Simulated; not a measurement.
**MgSiH2O4: single points about a listed cell**

A set of self-consistent runs on MgSiH2O4 under random distortions, further strains and shifts, distortions that keep the symmetry, to map its energy surface near the listed cell.

Computed with an electronic-structure code (DFT PBE, scalar-relativistic, plane waves, PAW, unless a step's input says otherwise).

2 further runs of the same task are left out: 2 that didn't finish.

**1. The starting structure**

It takes space group Pm (No. 6, monoclinic). The conventional cell has a = 4.335 Å, b = 2.860 Å, c = 4.801 Å, α = 90.00°, β = 93.34°, γ = 90.00°. Mg (site symmetry m) is surrounded by 6 O at 2.00 to 2.20 Å. Si (site symmetry m) is surrounded by 6 O at 1.71 to 1.94 Å. H (site symmetry m) is surrounded by 1 O at 1.05 Å. H (site symmetry m) has 1 O at 1.06 Å as nearest neighbours. O (site symmetry m) has 1 H at 1.50 Å and 1 Si at 1.71 Å and 2 Mg at 2.00 Å as nearest neighbours. O (site symmetry m) has 1 H at 1.06 Å as nearest neighbours. Around O (site symmetry m) lie 1 H at 1.05 Å. 

Structure file:

```cif
data_structure
_symmetry_space_group_name_H-M 'Pm'
_symmetry_Int_Tables_number 6
_cell_length_a 4.3351
_cell_length_b 2.8596
_cell_length_c 4.8011
_cell_angle_alpha 90.000
_cell_angle_beta 93.342
_cell_angle_gamma 90.000
_cell_volume 59.42
loop_
_atom_site_label
_atom_site_type_symbol
_atom_site_symmetry_multiplicity
_atom_site_Wyckoff_symbol
_atom_site_fract_x
_atom_site_fract_y
_atom_site_fract_z
_atom_site_occupancy
Mg1 Mg 1 b 0.50036 0.50000 0.47539 1
Si1 Si 1 a 0.00098 0.00000 0.00247 1
H1 H 1 a 0.97852 0.00000 0.51691 1
H2 H 1 b 0.46535 0.50000 0.97146 1
O1 O 1 a 0.22371 0.00000 0.30909 1
O2 O 1 b 0.24809 0.50000 0.85942 1
O3 O 1 a 0.80259 0.00000 0.65865 1
O4 O 1 b 0.77189 0.50000 0.10642 1
```

The structure comes from the Materials Project (structure only).

**2. Random moves and strain, cell strained**

The change: strain xx, yy, zz, yz, xz, xy = -0.3, -1.2, -0.3, +1.0, -0.9, +0.2 %; atoms moved by 0.03 Å root mean square, at most 0.05 Å.

Input file input.yaml:

```yaml
crystal:
  lattice:
    - [4.3218754358, 0.0091469639, -0.0404460538]
    - [0.0060337729, 2.8265795276, 0.02859608]
    - [-0.323752625, 0.0473392126, 4.7800590816]
  atoms:
    - { symbol: Mg, position: [0.4905125103, 0.5068925531, 0.4754558507] }
    - { symbol: Si, position: [0.000684458, -0.0052559652, 0.0054754822] }
    - { symbol: H, position: [0.9756376884, -0.0077108471, 0.5167223116] }
    - { symbol: H, position: [0.4663778743, 0.5081025092, 0.9747398851] }
    - { symbol: O, position: [0.2327875066, 0.0049272488, 0.3056578087] }
    - { symbol: O, position: [0.2472882933, 0.5004301289, 0.856769117] }
    - { symbol: O, position: [0.8037773516, -0.0082668673, 0.6568746583] }
    - { symbol: O, position: [0.7744343176, 0.5008847366, 0.1081038863] }
basis:
  ecutwfc: 420
kpoints:
  mp_grid: { grid: [6, 8, 6] }
hamiltonian:
  xc: pbe
scf:
  occupations: { method: gaussian, width: 0.02 }
output:
  forces: true
  stress: true
  eigenvalues: true
  write_density: true
  write_potential: true
  elf: true
  volumetric_format: npy
```

Command:

```console
> dft run input.yaml --threads 1 --pin off --max-ram 2560MiB --backend cpu --events-out ev --progress --plain --runs-dir out
```

The program printed:

```text
Warning: RAYON_NUM_THREADS=1 ignored (pool sized by the plan → 1); use --threads N
Engine: dft, x86_64-unknown-linux-gnu
Pseudopotentials: kind: paw
Pseudopotential: Mg, paw, valence charge 10, recommended cutoff 420 eV (normal), Mg.paw
Pseudopotential: Si, paw, valence charge 4, recommended cutoff 420 eV (normal), Si.paw
Pseudopotential: H, paw, valence charge 1, recommended cutoff 420 eV (normal), H.paw
Pseudopotential: O, paw, valence charge 6, recommended cutoff 420 eV (normal), O.paw
Functional definition: PBE
  parameter kappa = 0.804
  parameter beta = 0.06672455060314922
  exchange = pbe_x(kappa = kappa, mu = beta*pi^2/3)
  correlation = pbe_c(beta = beta)
Crystal: 8 atoms, lattice volume = 58.351 Å³
Basis set: ecut = 420 eV, 1151 PW (Γ), exchange–correlation on 60×40×72 points (8 copies of the dense FFT grid, shifted against one another)
Bands: 28, of which v1, the nominal top of the filled ones, is band 20 counted from 1 (19 counted from 0)
Symmetry: 1 space group operations
Space group: P1 (ITA 1), of the structure as read, at distance tolerance 3.9e-5 Å
k-points: 148 of 288 (time reversal used)
Non-local potential: Mg, projectors of the file, l = 0: 3, l = 1: 2, l = 2: 1
Non-local potential: Si, projectors of the file, l = 0: 2, l = 1: 2, l = 2: 2
Non-local potential: H, projectors of the file, l = 0: 2, l = 1: 1
Non-local potential: O, projectors of the file, l = 0: 2, l = 1: 2, l = 2: 1
PAW form: soft (Blöchl's): semilocal exchange-correlation on the pseudo side does not see the compensation charge
PAW one-centre angular grid: Mg, 110 points (default); XC on 64 Gauss nodes
PAW one-centre angular grid: Si, 110 points (default); XC on 64 Gauss nodes
PAW one-centre angular grid: H, 110 points (default); XC on 64 Gauss nodes
PAW one-centre angular grid: O, 110 points (default); XC on 64 Gauss nodes
Initial density: superposition of atomic densities (neutral atoms: chi_scale 0, normalization atom), corrected by the library's trained network
Initial wavefunctions: pseudopotential atomic-orbital guess
Functional: x = pbe(κ = 0.804, μ = 0.2195149727645171), c = pbe(β = 0.06672455060314922)
SCF iter   1: F=—  HF=-4867.158739 eV  |F-HF|=—  |Δ(HF+E_count)|=         —  Δρ=3.14e-3  dr2=4.45e-3  ethr=1.77e-3  ⟨swp⟩=6.0  Hψ=20691  notcnv=0
preconditioner: auto → none  [insulator: Δε(μ)=5.195 eV  Ē_g=18.105 eV  σ=0.020 eV  W_gap=1.00  n_scr=12 (ndim 8)  ℏωp=27.5 eV  f_vac=0.001  D(μ)=0.00/eV (n_scr^D=0)  ε∞_Penn≈3.3]
SCF iter   2: F=—  HF=-4867.158145 eV  |F-HF|=—  |Δ(HF+E_count)|=   5.94e-4  Δρ=1.20e-3  dr2=4.01e-4  ethr=1.11e-5  ⟨swp⟩=2.2  Hψ=8062  notcnv=0  defer=440
SCF iter   3: F=—  HF=-4867.158403 eV  |F-HF|=—  |Δ(HF+E_count)|=   2.58e-4  Δρ=4.43e-4  dr2=4.55e-5  ethr=1.00e-6  ⟨swp⟩=2.1  Hψ=5761  notcnv=0  defer=440
SCF iter   4: F=—  HF=-4867.158384 eV  |F-HF|=—  |Δ(HF+E_count)|=   1.84e-5  Δρ=5.70e-5  dr2=5.93e-7  ethr=1.14e-7  ⟨swp⟩=2.0  Hψ=5711  notcnv=0  defer=440
iter 5 did not close the SCF: its close was put off for the readings that it lacked (scf_convergence_deferred on its scf_iter line)
SCF iter   5: F=-4867.158386 eV  HF=-4867.158386 eV  |F-HF|=1.73e-8  |Δ(HF+E_count)|=   1.35e-6  Δρ=1.14e-5  dr2=3.43e-8  ethr=1.48e-9  ⟨swp⟩=2.2  Hψ=6190  notcnv=0  defer=440
SCF iter   6: F=-4867.158386 eV  HF=-4867.158386 eV  |F-HF|=3.05e-10  |Δ(HF+E_count)|=   3.05e-8  Δρ=2.24e-6  dr2=1.53e-9  ethr=8.57e-11  ⟨swp⟩=10.7  Hψ=29095  notcnv=0
SCF 1 converged in 6 iterations: F = -4867.158386 eV  dr2 = 1.53e-9
SCF converged after 6 iterations
Free energy (F): -4867.158386 eV
Harris-Foulkes:  -4867.158386 eV  (|F-HF|=3.05e-10)
Internal energy: -4867.158386 eV  (E = F + TS)
E sigma→0 (E₀):  -4867.158386 eV
Fermi energy:    9.599985 eV
--- Per-component energies (eV) ---
  E_band       = -321.393424
  E_kinetic    = 865.020966
  E_local      = -2799.408823  (includes V_loc(G=0)·N_el)
  E_nonlocal   = 312.029463
  E_hartree    = 984.293329
  E_xc         = -402.753125
  E_vxc        = -491.804364  (∫ρ·V_xc dr)
  E_paw        = -1440.085779  (= ΣΔE_a)
  E_vpaw       = -175.825605  (= ΣTr[D̂ρ^β])
  E_aug_tail   = 0.007899  (compensation charges beyond the density's cutoff)
  E_ewald      = -2386.262315
  E_smearing   = -0.000000  (= −TS)
  E_closure    = 0.000000  (closes the sum)
  Σ components = -4867.158386   (vs F -4867.158386, Δ=0.00e0)
--- Forces (eV/Å), atoms counted from 1 ---
  atom   1  Mg     0.58820243    -0.32544314     0.34828894
  atom   2  Si     0.21888917     0.18679465    -0.59918591
  atom   3  H     -0.17513535     0.07603566     0.31394999
  atom   4  H     -0.33381009    -0.18438678    -0.33166739
  atom   5  O     -0.36224432    -0.06746521    -0.00489849
  atom   6  O      0.31814705     0.10875436     0.37425366
  atom   7  O     -0.19518383     0.30704769    -0.10463039
  atom   8  O     -0.05885606    -0.10133887     0.00390179
  max |Σ_I F_I| component: 1.22e-5 eV/Å
--- Stress (GPa, compression-positive) ---
        3.646944      -1.387893       3.212465
       -1.387893       6.218315      -3.574149
        3.212467      -3.574149       3.121060
  P = ⅓ Tr σ = 4.3288 GPa (43.288 kbar)
--- Band table (eV; the first three rows and the last of 148) ---
  k-point 0: bands = ["-65.2419", "-32.0359", "-31.9805", "-31.9630", "-13.3033", "-10.8903", "-10.3657", "-9.6000", "-1.3037", "0.2187", "1.9605", "3.3131", "3.5943", "3.9167", "5.0233", "5.1928", "6.3930", "6.5234", "6.9079", "6.9925", "12.1809", "14.9491", "16.2556", "18.3679", "19.0255", "19.5365", "20.0277", "20.2327"]
  k-point 1: bands = ["-65.2419", "-32.0360", "-31.9805", "-31.9630", "-13.2367", "-11.0533", "-10.3755", "-9.5243", "-1.2414", "0.3638", "2.0447", "3.0169", "3.6200", "4.2857", "4.8228", "5.1765", "6.0877", "6.4177", "6.8618", "7.0024", "12.5910", "15.1112", "16.3569", "18.5228", "18.6961", "19.6072", "19.9909", "20.3312"]
  k-point 2: bands = ["-65.2419", "-32.0361", "-31.9805", "-31.9630", "-13.0778", "-11.3832", "-10.3706", "-9.4195", "-1.1173", "0.7078", "2.0641", "3.0099", "3.6780", "4.1887", "4.7752", "5.1398", "5.4589", "6.3183", "6.7383", "7.0161", "13.4920", "15.3461", "16.5484", "18.0799", "18.8544", "19.5407", "20.1780", "20.7682"]
  k-point 147: bands = ["-65.2360", "-32.0591", "-32.0292", "-31.9491", "-11.2392", "-11.0796", "-10.4710", "-9.6489", "-0.9882", "0.1761", "0.6288", "1.4522", "2.7908", "4.0847", "4.2864", "4.8218", "5.3747", "5.6434", "6.1914", "6.3817", "14.7115", "16.9461", "17.3451", "17.5276", "18.9132", "19.0482", "20.2753", "20.5117"]
```

Wall time 47 s (1 thread of an x86-64 CPU, shared host); peak memory 0.51 GiB.

Density in a lattice plane of the grid's cell (edges 4.32 and 4.79 Å, at 0.005 of the third edge), which holds Si and H and O.

Values in e/Å³, 12 rows by 10 columns:
```
0.20 0.25 0.24 0.13 0.06 0.03 0.05 0.13 0.30 0.34
0.44 0.24 0.17 0.10 0.05 0.04 0.09 0.32 0.77 0.84
0.54 0.16 0.09 0.07 0.04 0.06 0.26 1.41 3.58 2.25
0.69 0.15 0.06 0.05 0.05 0.10 0.55 3.69 7.39 4.07
1.01 0.22 0.10 0.09 0.07 0.11 0.50 2.52 4.72 2.89
1.21 0.38 0.40 0.38 0.21 0.12 0.23 0.60 0.94 1.19
0.39 0.84 2.26 2.01 0.63 0.16 0.10 0.13 0.18 0.27
0.34 2.08 6.67 5.51 1.20 0.19 0.06 0.05 0.06 0.11
0.42 2.07 5.61 4.20 0.84 0.15 0.05 0.06 0.08 0.14
0.43 1.10 1.64 0.99 0.29 0.07 0.05 0.09 0.16 0.24
0.17 0.43 0.49 0.25 0.09 0.04 0.05 0.12 0.24 0.24
0.06 0.17 0.26 0.14 0.06 0.03 0.05 0.12 0.24 0.17
```
Columns run along the first of these edges and rows up along the second, over one cell in 10 and 12 even steps from the bottom left corner. Atoms in the plane (fractional): Si at (0.00, 0.01), H at (0.98, 0.52), O at (0.23, 0.31), O at (0.80, 0.66).

ELF in the same plane.

Values, 12 rows by 10 columns:
```
0.12 0.15 0.21 0.09 0.03 0.01 0.02 0.09 0.28 0.33
0.52 0.19 0.13 0.06 0.02 0.01 0.10 0.43 0.74 0.84
0.56 0.10 0.05 0.04 0.02 0.04 0.50 0.77 0.77 0.83
0.62 0.11 0.02 0.02 0.02 0.15 0.74 0.78 0.28 0.66
0.87 0.25 0.08 0.10 0.06 0.12 0.73 0.82 0.64 0.86
0.87 0.31 0.58 0.62 0.33 0.08 0.37 0.69 0.70 0.88
0.29 0.70 0.82 0.80 0.72 0.20 0.07 0.18 0.23 0.35
0.42 0.80 0.45 0.62 0.82 0.43 0.04 0.02 0.02 0.06
0.49 0.80 0.56 0.72 0.79 0.33 0.03 0.03 0.05 0.10
0.42 0.83 0.83 0.76 0.54 0.08 0.02 0.05 0.12 0.17
0.09 0.44 0.57 0.32 0.10 0.02 0.02 0.08 0.20 0.13
0.44 0.09 0.19 0.10 0.03 0.01 0.02 0.09 0.17 0.09
```
Columns run along the first of these edges and rows up along the second, over one cell in 10 and 12 even steps from the bottom left corner. Atoms in the plane (fractional): Si at (0.00, 0.01), H at (0.98, 0.52), O at (0.23, 0.31), O at (0.80, 0.66).

Both are smooth fields of the valence electrons: close to the nuclei they are not physical.

The highest ELF values outside the cores: 0.94 at H; 0.88 beside O, off the lines to its neighbours, 0.7 Å from O; 0.87 on the O–Si line, 0.7 Å from O.

**3. Variant: preconditioner local_kerker**

Changes to input.yaml since step 2:

```diff
@@ -22,9 +22,6 @@
   occupations: { method: gaussian, width: 0.02 }
+  mixing: { preconditioner: local_kerker }
 output:
   forces: true
+  eigenvalues: true
   stress: true
-  eigenvalues: true
-  write_density: true
-  write_potential: true
-  elf: true
-  volumetric_format: npy
```

Command:

```console
> dft run input.yaml --threads 1 --pin off --max-ram 2560MiB --backend cpu --events-out ev --progress --plain --runs-dir out
```

The program printed (excerpt; [...] marks lines left out):

```text
Warning: RAYON_NUM_THREADS=1 ignored (pool sized by the plan → 1); use --threads N
[...]
Pseudopotentials: kind: paw
Pseudopotential: Mg, paw, valence charge 10, recommended cutoff 420 eV (normal), Mg.paw
Pseudopotential: Si, paw, valence charge 4, recommended cutoff 420 eV (normal), Si.paw
Pseudopotential: H, paw, valence charge 1, recommended cutoff 420 eV (normal), H.paw
Pseudopotential: O, paw, valence charge 6, recommended cutoff 420 eV (normal), O.paw
Functional definition: PBE
[...]
Crystal: 8 atoms, lattice volume = 58.351 Å³
Basis set: ecut = 420 eV, 1151 PW (Γ), exchange–correlation on 60×40×72 points (8 copies of the dense FFT grid, shifted against one another)
Bands: 28, of which v1, the nominal top of the filled ones, is band 20 counted from 1 (19 counted from 0)
Symmetry: 1 space group operations
Space group: P1 (ITA 1), of the structure as read, at distance tolerance 3.9e-5 Å
[...]
SCF converged after 6 iterations
Free energy (F): -4867.158386 eV
[...]
E sigma→0 (E₀):  -4867.158386 eV
Fermi energy:    9.599966 eV
[...]
--- Forces (eV/Å), atoms counted from 1 ---
  atom   1  Mg     0.58819127    -0.32544329     0.34825207
  atom   2  Si     0.21895125     0.18679854    -0.59929137
  atom   3  H     -0.17519886     0.07603586     0.31401820
  atom   4  H     -0.33380950    -0.18438617    -0.33166137
  atom   5  O     -0.36227019    -0.06747009    -0.00491127
  atom   6  O      0.31810097     0.10875302     0.37423373
  atom   7  O     -0.19515253     0.30704954    -0.10464307
  atom   8  O     -0.05884054    -0.10133403     0.00393316
[...]
--- Stress (GPa, compression-positive) ---
        3.646981      -1.387895       3.212592
       -1.387894       6.218239      -3.574159
        3.212595      -3.574159       3.120954
  P = ⅓ Tr σ = 4.3287 GPa (43.287 kbar)
--- Band table (eV; the first three rows and the last of 148) ---
[... band rows left out ...]
[...]
```

It took 34 s on 1 thread of an x86-64 CPU, shared host; peak memory 0.51 GiB.

```csv
run,ending,energy change,pressure (GPa),gap (eV),force (eV/Å),cycles,time
step 2,converged,0,4.3,5.16,0.76,6,47 s
variant,converged,0.0 meV/atom,4.3,5.16,0.76,6,34 s
```

Energy and cycle count are those of the reference, so the change (mixing) left the result and the number of cycles as they were.

**4. Forces of step 2**

Sizes of the forces (eV/Å): Mg1 0.76, Si2 0.66, H3 0.37, H4 0.51, O5 0.37, O6 0.50, O7 0.38, O8 0.12.

**5. A distortion that keeps the symmetry**

What differs from the listed cell: strain xx, yy, zz, yz, xz, xy = -1.4, -5.7, -4.3, +0.0, +6.0, +0.0 %; atoms moved by 0.15 Å root mean square, at most 0.20 Å.

Input file input.yaml:

```yaml
crystal:
  lattice:
    - [4.2761406161, 0.0, 0.26010324]
    - [0.0, 2.6966961322, 0.0]
    - [0.0114972571, 0.0, 4.5699420997]
  atoms:
    - { symbol: Mg, position: [0.5021703817, 0.5, 0.4834236945] }
    - { symbol: Si, position: [-0.0205614739, 0.0, 0.0313862143] }
    - { symbol: H, position: [0.9872151638, 0.0, 0.4802120903] }
    - { symbol: H, position: [0.4521344324, 0.5, 0.9346007191] }
    - { symbol: O, position: [0.216236907, 0.0, 0.2960119364] }
    - { symbol: O, position: [0.2470720304, 0.5, 0.8909442845] }
    - { symbol: O, position: [0.8216200178, 0.0, 0.6977400631] }
    - { symbol: O, position: [0.7856125407, 0.5, 0.0854799978] }
basis:
  ecutwfc: 420
kpoints:
  mp_grid: { grid: [6, 8, 6] }
hamiltonian:
  xc: pbe
scf:
  occupations: { method: gaussian, width: 0.02 }
output:
  forces: true
  stress: true
  eigenvalues: true
```

Command:

```console
> dft run input.yaml --threads 1 --pin off --max-ram 2560MiB --backend cpu --events-out ev --progress --plain --runs-dir out
```

The program printed (excerpt; [...] marks lines left out):

```text
Warning: RAYON_NUM_THREADS=1 ignored (pool sized by the plan → 1); use --threads N
[...]
Pseudopotentials: kind: paw
Pseudopotential: Mg, paw, valence charge 10, recommended cutoff 420 eV (normal), Mg.paw
Pseudopotential: Si, paw, valence charge 4, recommended cutoff 420 eV (normal), Si.paw
Pseudopotential: H, paw, valence charge 1, recommended cutoff 420 eV (normal), H.paw
Pseudopotential: O, paw, valence charge 6, recommended cutoff 420 eV (normal), O.paw
Functional definition: PBE
[...]
Crystal: 8 atoms, lattice volume = 52.690 Å³
Basis set: ecut = 420 eV, 1035 PW (Γ), exchange–correlation on 60×40×64 points (8 copies of the dense FFT grid, shifted against one another)
Bands: 28, of which v1, the nominal top of the filled ones, is band 20 counted from 1 (19 counted from 0)
Symmetry: 2 space group operations
Space group: Pm (ITA 6), of the structure as read, at distance tolerance 3.7e-5 Å
[...]
SCF converged after 6 iterations
Free energy (F): -4863.777676 eV
[...]
E sigma→0 (E₀):  -4863.777676 eV
Fermi energy:    11.669412 eV
[...]
--- Forces (eV/Å), atoms counted from 1 ---
  atom   1  Mg    -0.09212499     0.00000000     0.27083097
  atom   2  Si     4.58088801     0.00000000    -4.76419389
  atom   3  H      0.57923794     0.00000000     2.30312023
  atom   4  H      3.41685483     0.00000000     2.08889668
  atom   5  O      0.95721611     0.00000000     3.88049829
  atom   6  O     -1.36362085     0.00000000    -5.05210846
  atom   7  O     -1.94108750     0.00000000    -5.05722846
  atom   8  O     -6.13740810     0.00000000     6.33019792
[...]
--- Stress (GPa, compression-positive) ---
       41.410256       0.000000     -10.745692
        0.000000      56.006681       0.000000
      -10.745705       0.000000      47.386327
  P = ⅓ Tr σ = 48.2678 GPa (482.678 kbar)
--- Band table (eV; the first three rows and the last of 100) ---
[... band rows left out ...]
[...]
```

It took 22 s on 1 thread of an x86-64 CPU, shared host; peak memory 0.44 GiB.

**6. A distortion that keeps the symmetry**

What differs from the listed cell: strain xx, yy, zz, yz, xz, xy = -0.6, -1.4, -1.2, +0.0, +1.0, +0.0 %; atoms moved by 0.25 Å root mean square, at most 0.46 Å.

Input file input.yaml:

```yaml
crystal:
  lattice:
    - [4.306876149, 0.0, 0.04335054]
    - [0.0, 2.8197736606, 0.0]
    - [-0.2301359775, 0.0, 4.7346754763]
  atoms:
    - { symbol: Mg, position: [0.4018700196, 0.5, 0.4360183517] }
    - { symbol: Si, position: [0.0179530924, 0.0, -0.0100632131] }
    - { symbol: H, position: [1.056445738, 0.0, 0.5413633529] }
    - { symbol: H, position: [0.425661887, 0.5, 0.9890258634] }
    - { symbol: O, position: [0.2051783319, 0.0, 0.3016568297] }
    - { symbol: O, position: [0.2989798268, 0.5, 0.8308725485] }
    - { symbol: O, position: [0.8255155672, 0.0, 0.6935214948] }
    - { symbol: O, position: [0.7598955371, 0.5, 0.117403772] }
basis:
  ecutwfc: 420
kpoints:
  mp_grid: { grid: [6, 8, 6] }
hamiltonian:
  xc: pbe
scf:
  occupations: { method: gaussian, width: 0.02 }
output:
  forces: true
  stress: true
  eigenvalues: true
```

Command:

```console
> dft run input.yaml --threads 1 --pin off --max-ram 2560MiB --backend cpu --events-out ev --progress --plain --runs-dir out
```

The program printed (excerpt; [...] marks lines left out):

```text
Warning: RAYON_NUM_THREADS=1 ignored (pool sized by the plan → 1); use --threads N
[...]
Pseudopotentials: kind: paw
Pseudopotential: Mg, paw, valence charge 10, recommended cutoff 420 eV (normal), Mg.paw
Pseudopotential: Si, paw, valence charge 4, recommended cutoff 420 eV (normal), Si.paw
Pseudopotential: H, paw, valence charge 1, recommended cutoff 420 eV (normal), H.paw
Pseudopotential: O, paw, valence charge 6, recommended cutoff 420 eV (normal), O.paw
Functional definition: PBE
[...]
Crystal: 8 atoms, lattice volume = 57.528 Å³
Basis set: ecut = 420 eV, 1135 PW (Γ), exchange–correlation on 60×40×64 points (8 copies of the dense FFT grid, shifted against one another)
Bands: 28, of which v1, the nominal top of the filled ones, is band 20 counted from 1 (19 counted from 0)
Symmetry: 2 space group operations
Space group: Pm (ITA 6), of the structure as read, at distance tolerance 3.9e-5 Å
[...]
SCF converged after 6 iterations
Free energy (F): -4863.294070 eV
[...]
E sigma→0 (E₀):  -4863.294070 eV
Fermi energy:    10.058276 eV
[...]
--- Forces (eV/Å), atoms counted from 1 ---
  atom   1  Mg     6.16701983     0.00000000     2.43071926
  atom   2  Si    -5.30463311     0.00000000     0.82987836
  atom   3  H     -4.34762329     0.00000000     0.35952125
  atom   4  H      5.13428219     0.00000000     2.43028502
  atom   5  O     -0.17698307     0.00000000    -1.16907413
  atom   6  O     -5.70289437     0.00000000    -1.40398520
  atom   7  O      1.84254356     0.00000000    -4.32706655
  atom   8  O      2.38827633     0.00000000     0.84971248
[...]
--- Stress (GPa, compression-positive) ---
       10.258129       0.000000      30.821797
        0.000000      32.915245       0.000000
       30.821787       0.000000      34.083756
  P = ⅓ Tr σ = 25.7524 GPa (257.524 kbar)
--- Band table (eV; the first three rows and the last of 100) ---
[... band rows left out ...]
[...]
```

Wall time 23 s (1 thread of an x86-64 CPU, shared host); peak memory 0.45 GiB.

[end of part 1 of 2]
